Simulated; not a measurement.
# CuPd: response to strain

Aim: deform CuPd (equal xx and yy strain of +1 %) and compute stress, forces and field gradients with LAPW, PAW and all-electron datasets made for the crystal.

Method: DFT PBEsol, scalar-relativistic.

### Step 1. Starting point

Symmetry: Pm-3m, No. 221, cubic system. Conventional cell: a = 2.988 Å, b = 2.988 Å, c = 2.988 Å, α = 90.00°, β = 90.00°, γ = 90.00°. Cu (site symmetry m-3m) has 8 Pd at 2.59 Å as nearest neighbours. Around Pd (site symmetry m-3m) lie 8 Cu at 2.59 Å.

Coordinates:

```
CELL_PARAMETERS angstrom
2.98800 0.00000 0.00000
0.00000 2.98800 0.00000
0.00000 0.00000 2.98800
ATOMIC_POSITIONS crystal
Cu 0.00000 0.00000 0.00000
Pd 0.50000 0.50000 0.50000
```

Atoms are numbered in the order of the input: Cu1, Pd2.

### Step 2. After the deformation

Space group Pm-3m before, P4/mmm after.

### Step 3. Full-potential LAPW

The input, input.yaml:

```yaml
crystal:
  lattice:
    - [3.01788, 0.0, 0.0]
    - [0.0, 3.01788, 0.0]
    - [0.0, 0.0, 2.988]
  atoms:
    - { symbol: Cu, position: [0.0, 0.0, 0.0] }
    - { symbol: Pd, position: [0.5, 0.5, 0.5] }
kpoints:
  mp_grid: { grid: [14, 14, 14] }
  band_path:
    path:
      - [0.0, 0.0, 0.0]
      - [0.0, 0.5, 0.0]
      - [0.5, 0.5, 0.0]
      - [0.0, 0.0, 0.0]
      - [0.0, 0.0, 0.5]
      - [0.0, 0.5, 0.5]
      - [0.5, 0.5, 0.5]
      - [0.0, 0.0, 0.5]
      - [0.0, 0.5, 0.0]
    npoints: 5
scf:
  occupations: { method: fermi_dirac, width: 0.05 }
hamiltonian:
  xc: pbesol
  pseudopotentials: { kind: all_electron, lapw: { basis_error: 0.00025 } }
output:
  forces: true
  stress: true
  eigenvalues: true
```

Run with:

```console
$ dft run input.yaml --threads 1 --pin off --max-ram 3072MiB --backend cpu --events-out ev --progress --plain --runs-dir out
```

Log (excerpt; [...] marks lines left out):

```text
LAPW: plane waves up to 9.388 Å⁻¹, error target 2.5e-4 eV per atom; small_component_spin mean_spin; Cu in spheres of 1.286 Å, 19 of its electrons in bands, Dirac shells []; Pd in spheres of 1.319 Å, 28 of its electrons in bands, Dirac shells []
[...]
Pseudopotentials: kind: all_electron
Pseudopotential: Cu, LAPW, valence charge 19, Koelling and Harmon's equation, gaussian nucleus
Pseudopotential: Pd, LAPW, valence charge 28, Koelling and Harmon's equation, gaussian nucleus
Functional definition: PBEsol
[...]
Crystal: 2 atoms, lattice volume = 27.214 Å³
Basis set: ecut = 335.7616826499707 eV, 389 PW (Γ), exchange–correlation at level 2
Bands: 29, of which v1, the nominal top of the filled ones, is band 24 counted from 1 (23 counted from 0)
Symmetry: 16 space group operations
Space group: P4/mmm (ITA 123), of the structure as read, at distance tolerance 3.0e-5 Å
k-points: 288 of 2744
[...]
SCF iter   1: F=—  HF=-182240.678943 eV  |F-HF|=—  |Δ(HF+E_count)|=         —  Δρ=7.36e-2  dr2=1.51e0  ethr=3.21e-3  ⟨swp⟩=2.0  Hψ=54841  notcnv=0
[...]
the basis was enlarged: its passes take 211.6 KiB over the memory plan, 1 of 1 planned eigensolver slots
[...]
SCF iter  13: F=-182238.584782 eV  HF=-182238.584782 eV  |F-HF|=1.73e-8  |Δ(HF+E_count)|=   2.01e-8  Δρ=1.61e-6  dr2=3.46e-10  ethr=5.70e-12 (applied; sched 4.82e-12)  ⟨swp⟩=2.1  Hψ=23760  notcnv=0
[...]
NSCF: frozen V_eff on 41 k-points
SCF converged after 13 iterations
Free energy (F): -182238.584782 eV
[...]
E sigma→0 (E₀):  -182238.578220 eV
Entropy (-TS):   -0.013123 eV (-6.562 meV/atom)
Fermi energy:    18.164799 eV
[...]
--- Forces (eV/Å), atoms counted from 1 ---
  atom   1  Cu     0.00000000     0.00000000     0.00000000
  atom   2  Pd     0.00000000    -0.00000000     0.00000000
[...]
--- Stress (GPa, compression-positive) ---
       -7.716330       0.000000       0.000000
        0.000000      -7.716330       0.000000
        0.000000       0.000000      -7.419696
  P = ⅓ Tr σ = -7.6175 GPa (-76.175 kbar)
--- Band table (eV; the first three rows and the last of 288) ---
[...]
```

It took 86 s on 1 thread of Intel Xeon 6975P-C (Granite Rapids), shared host; peak memory 1.2 GiB.

This run gives: pressure -7.62 GPa; no gap.

### Step 4. Frozen-core PAW

The input, input.yaml:

```yaml
crystal:
  lattice:
    - [3.01788, 0.0, 0.0]
    - [0.0, 3.01788, 0.0]
    - [0.0, 0.0, 2.988]
  atoms:
    - { symbol: Cu, position: [0.0, 0.0, 0.0] }
    - { symbol: Pd, position: [0.5, 0.5, 0.5] }
kpoints:
  mp_grid: { grid: [14, 14, 14] }
scf:
  occupations: { method: fermi_dirac, width: 0.05 }
hamiltonian:
  xc: pbesol
  pseudopotentials: { kind: paw }
output:
  forces: true
  stress: true
  eigenvalues: true
  efg: { contact_densities: true }
  write_density: true
  write_potential: true
  elf: true
  volumetric_format: npy
```

Run with:

```console
$ dft run input.yaml --threads 1 --pin off --max-ram 3072MiB --backend cpu --events-out ev --progress --plain --runs-dir out
```

Log (excerpt; [...] marks lines left out):

```text
Pd: output.efg is read without spin–orbit coupling, which moves field gradients at and beside such atoms by some per cent and up to a factor of two; PAW files take it under magnetization.noncollinear and magnetization.spin_orbit
[...]
Pseudopotentials: kind: paw
Pseudopotential: Cu, paw, valence charge 19, recommended cutoff 420 eV (normal)
Pseudopotential: Pd, paw, valence charge 18, recommended cutoff 420 eV (normal)
Functional definition: PBEsol
[...]
Crystal: 2 atoms, lattice volume = 27.214 Å³
Basis set: ecut = 420 eV, 513 PW (Γ), exchange–correlation on 48×48×40 points (8 copies of the dense FFT grid, shifted against one another)
Bands: 23, of which v1, the nominal top of the filled ones, is band 19 counted from 1 (18 counted from 0)
Symmetry: 16 space group operations
Space group: P4/mmm (ITA 123), of the structure as read, at distance tolerance 3.0e-5 Å
k-points: 288 of 2744
[...]
Free energy (F): -13495.612964 eV
[...]
E sigma→0 (E₀):  -13495.606414 eV
Entropy (-TS):   -0.013100 eV (-6.550 meV/atom)
Fermi energy:    17.318718 eV
[...]
--- Forces (eV/Å), atoms counted from 1 ---
  atom   1  Cu    -0.00000000     0.00000000     0.00000000
  atom   2  Pd     0.00000000    -0.00000000     0.00000000
[...]
--- Stress (GPa, compression-positive) ---
       -7.683934       0.000000       0.000000
        0.000000      -7.683934       0.000000
        0.000000       0.000000      -7.388535
  P = ⅓ Tr σ = -7.5855 GPa (-75.855 kbar)
--- PAW observables at the nuclei: V_zz in 10²¹ V/m², potentials from the cell's mean, atoms counted from 1 ---
  atom   1  Cu V_zz =    +0.025697   η = 0.0000   by run symmetry: allowed
            electrostatic potential = -3764.022475 V   contact ρ = 147254.135659 e/Å³
  atom   2  Pd V_zz =    -0.200324   η = 0.0000   by run symmetry: allowed
            electrostatic potential = -7252.651562 V   contact ρ = 864340.257706 e/Å³
--- Band table (eV; the first three rows and the last of 288) ---
[... band rows left out ...]
[...]
```

It took 7.5 s on 1 thread of Intel Xeon 6975P-C (Granite Rapids), shared host; peak memory 0.53 GiB.

This run gives: pressure -7.59 GPa; no gap; Vzz Cu1 0.03 (η = 0.00), Pd2 -0.20 (η = 0.00) (10²¹ V/m²).

Density in a lattice plane of the grid's cell (edges 3.02 and 2.99 Å, at 0.000 of the third edge), which holds Cu.

Ten even steps from '0' (0.14 e/Å³) to '9' (70.06 e/Å³):
```
764210000000000000001246
432100000000000000000123
111000000000000000000011
000000000000000000000000
000000000000000000000000
000000000000000000000000
000000000000000000000000
000000000000000000000000
000000000000000000000000
000000000000000000000000
000000000000000000000000
000000000000000000000000
000000000000000000000000
000000000000000000000000
000000000000000000000000
000000000000000000000000
111000000000000000000011
432100000000000000000123
764210000000000000001246
985210000000000000001258
```
Columns run along the first of these edges and rows up along the second, over one cell in 24 and 20 even steps from the bottom left corner. Atoms in the plane (fractional): Cu at (0.00, 0.00).

ELF in the same plane.

Ten even steps from ' ' (0.15) to '@' (0.93):
```
@@%%**==::..                          ..::==**%%
****==--..                              ..--==**
==--::..                                  ..::--
......                                      ....
                                                
                                                
                                                
                                                
                                                
                                                
                                                
                                                
                                                
                                                
                                                
......                                      ....
==--::..                                  ..::--
****==--..                              ..--==**
@@%%**==::..                          ..::==**%%
@@@@##++--..                          ..--++##@@
```
Columns run along the first of these edges and rows up along the second, over one cell in 24 and 20 even steps from the bottom left corner. Atoms in the plane (fractional): Cu at (0.00, 0.00).

Both are smooth fields of the valence electrons: close to the nuclei they are not physical.

### Step 5. Datasets made for this crystal

Edit input.yaml of step 4 so:

```diff
@@ -14,3 +14,3 @@
   xc: pbesol
-  pseudopotentials: { kind: paw }
+  pseudopotentials: { kind: all_electron, datasets: crystal }
 output:
@@ -20,5 +20 @@
   efg: { contact_densities: true }
-  write_density: true
-  write_potential: true
-  elf: true
-  volumetric_format: npy
```

Run with:

```console
$ dft run input.yaml --threads 1 --pin off --max-ram 3072MiB --backend cpu --events-out ev --progress --plain --runs-dir out
```

Log (excerpt; [...] marks lines left out):

```text
[...]
Pd: output.efg is read without spin–orbit coupling, which moves field gradients at and beside such atoms by some per cent and up to a factor of two; PAW files take it under magnetization.noncollinear and magnetization.spin_orbit
[...]
Pseudopotentials: kind: all_electron
Pseudopotential: Cu, paw, valence charge 19, recommended cutoff 300 eV (normal), Koelling and Harmon's equation, gaussian nucleus
Pseudopotential: Pd, paw, valence charge 18, recommended cutoff 300 eV (normal), Koelling and Harmon's equation, gaussian nucleus
Functional definition: PBEsol
[...]
Crystal: 2 atoms, lattice volume = 27.214 Å³
Basis set: ecut = 300 eV, 325 PW (Γ), exchange–correlation on 36×36×36 points (8 copies of the dense FFT grid, shifted against one another)
Bands: 15, of which v1, the nominal top of the filled ones, is band 11 counted from 1 (10 counted from 0)
[...]
  atom   1  Cu    -0.00000000     0.00000000     0.00000000
  atom   2  Pd     0.00000000    -0.00000000     0.00000000
[...]
--- Stress (GPa, compression-positive) ---
       -7.715367       0.000000       0.000000
        0.000000      -7.715367       0.000000
        0.000000       0.000000      -7.418619
  P = ⅓ Tr σ = -7.6165 GPa (-76.165 kbar)
  It holds what live shells' own plane waves past their cutoff add
--- PAW observables at the nuclei: V_zz in 10²¹ V/m², potentials from the cell's mean, atoms counted from 1 ---
  atom   1  Cu V_zz =    +0.026426   η = 0.0000   by run symmetry: allowed
            electrostatic potential = -3762.535456 V   contact ρ = 147324.519179 e/Å³
  atom   2  Pd V_zz =    -0.210794   η = 0.0000   by run symmetry: allowed
            electrostatic potential = -7250.831370 V   contact ρ = 864342.046496 e/Å³
--- Band table (eV; the first three rows and the last of 288) ---
  k-point 0: bands = ["10.4767", "13.7791", "13.7849", "15.7801", "15.8302", "15.8302", "17.0841", "17.1367", "18.0465", "18.0465", "18.0546", "26.8540", "26.8540"]
[...]
```

Wall time 25 s (1 thread of Intel Xeon 6975P-C (Granite Rapids), shared host); peak memory 0.91 GiB.

This run gives: pressure -7.62 GPa; no gap; Vzz Cu1 0.03 (η = 0.00), Pd2 -0.21 (η = 0.00) (10²¹ V/m²).

### Step 6. Stress and forces compared

Stress (GPa, compression positive):

```tsv
method	xx	yy	zz	yz	xz	xy
LAPW	-7.72	-7.72	-7.42	0.00	0.00	0.00
PAW	-7.68	-7.68	-7.39	0.00	0.00	0.00
crystal datasets	-7.72	-7.72	-7.42	0.00	0.00	0.00
```

| method | pressure (GPa) | Vzz Cu1 (10²¹ V/m²) | Vzz Pd2 (10²¹ V/m²) | SCF cycles, all passes |
| --- | --- | --- | --- | --- |
| LAPW | -7.62 | – | – | 13 |
| PAW | -7.59 | 0.03 | -0.20 | 6 |
| crystal datasets | -7.62 | 0.03 | -0.21 | 10 |

### Step 7. Summary of results

```
                                 quantity                                              value
                                 pressure  LAPW -7.62, PAW -7.59, crystal datasets -7.62 GPa
largest shear or deviatoric stress (LAPW)                                           0.20 GPa
```

What this shows: The largest part of the stress beyond the pressure is 0.20 GPa in size, in the zz component; the atoms are carried along and not relaxed. No run of the undeformed cell stands beside it, so the pressure holds what the given cell had before the change. PAW: stress within 0.03 GPa of LAPW. Crystal datasets: stress within 0.01 GPa of LAPW.
